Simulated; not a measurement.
# In3Cu: the effect of functional

Crystal: In3Cu.

```
In Cu
1.0
     4.45268    0.00000    0.00000
     0.00000    4.45268    0.00000
     0.00000    0.00000    4.45268
In Cu
3 1
Cartesian
  2.2263 2.2263 0.0000
  2.2263 0.0000 2.2263
  0.0000 2.2263 2.2263
  0.0000 0.0000 0.0000
```

The cell comes from a database or a generator and needn't be the stable form of this composition.

The cell isn't the ideal one: volume scaled by 0.98.

Alike in all runs:

* Program: an electronic-structure code
* Task: single point
* Potentials or basis: built-in PAW
* k mesh: 6 × 6 × 6
* Occupations: fermi-dirac, width 0.05 eV
* Spin: no spin polarisation

One run gave: pressure -0.8 GPa. Which functional did it use?
A. r2SCAN
B. PBE
C. LDA

A.

| functional | cutoff | pressure (GPa) |
| --- | --- | --- |
| LDA | 420 eV (not typed: the program's choice for these potentials) | -4.2 |
| r2SCAN | 500 eV (not typed: the program's choice for these potentials) | -0.8 |
| PBE | 420 eV (not typed: the program's choice for these potentials) | 1.7 |

Caveats: the PAW data sets come from PBE, with cores solved anew for the run's functional, which leaves a small shift of forces and pressure (some runs).

Wall-clock times with 4 atoms in the input: PBE single point, 3.9 s; LDA single point, 4.1 s; r2SCAN single point, 10 s. They ran on 2 threads of Intel Xeon at 2.5 GHz (Skylake/Cascade Lake). This isn't a like-for-like benchmark. The hosts were shared with other jobs. The program was a development build.
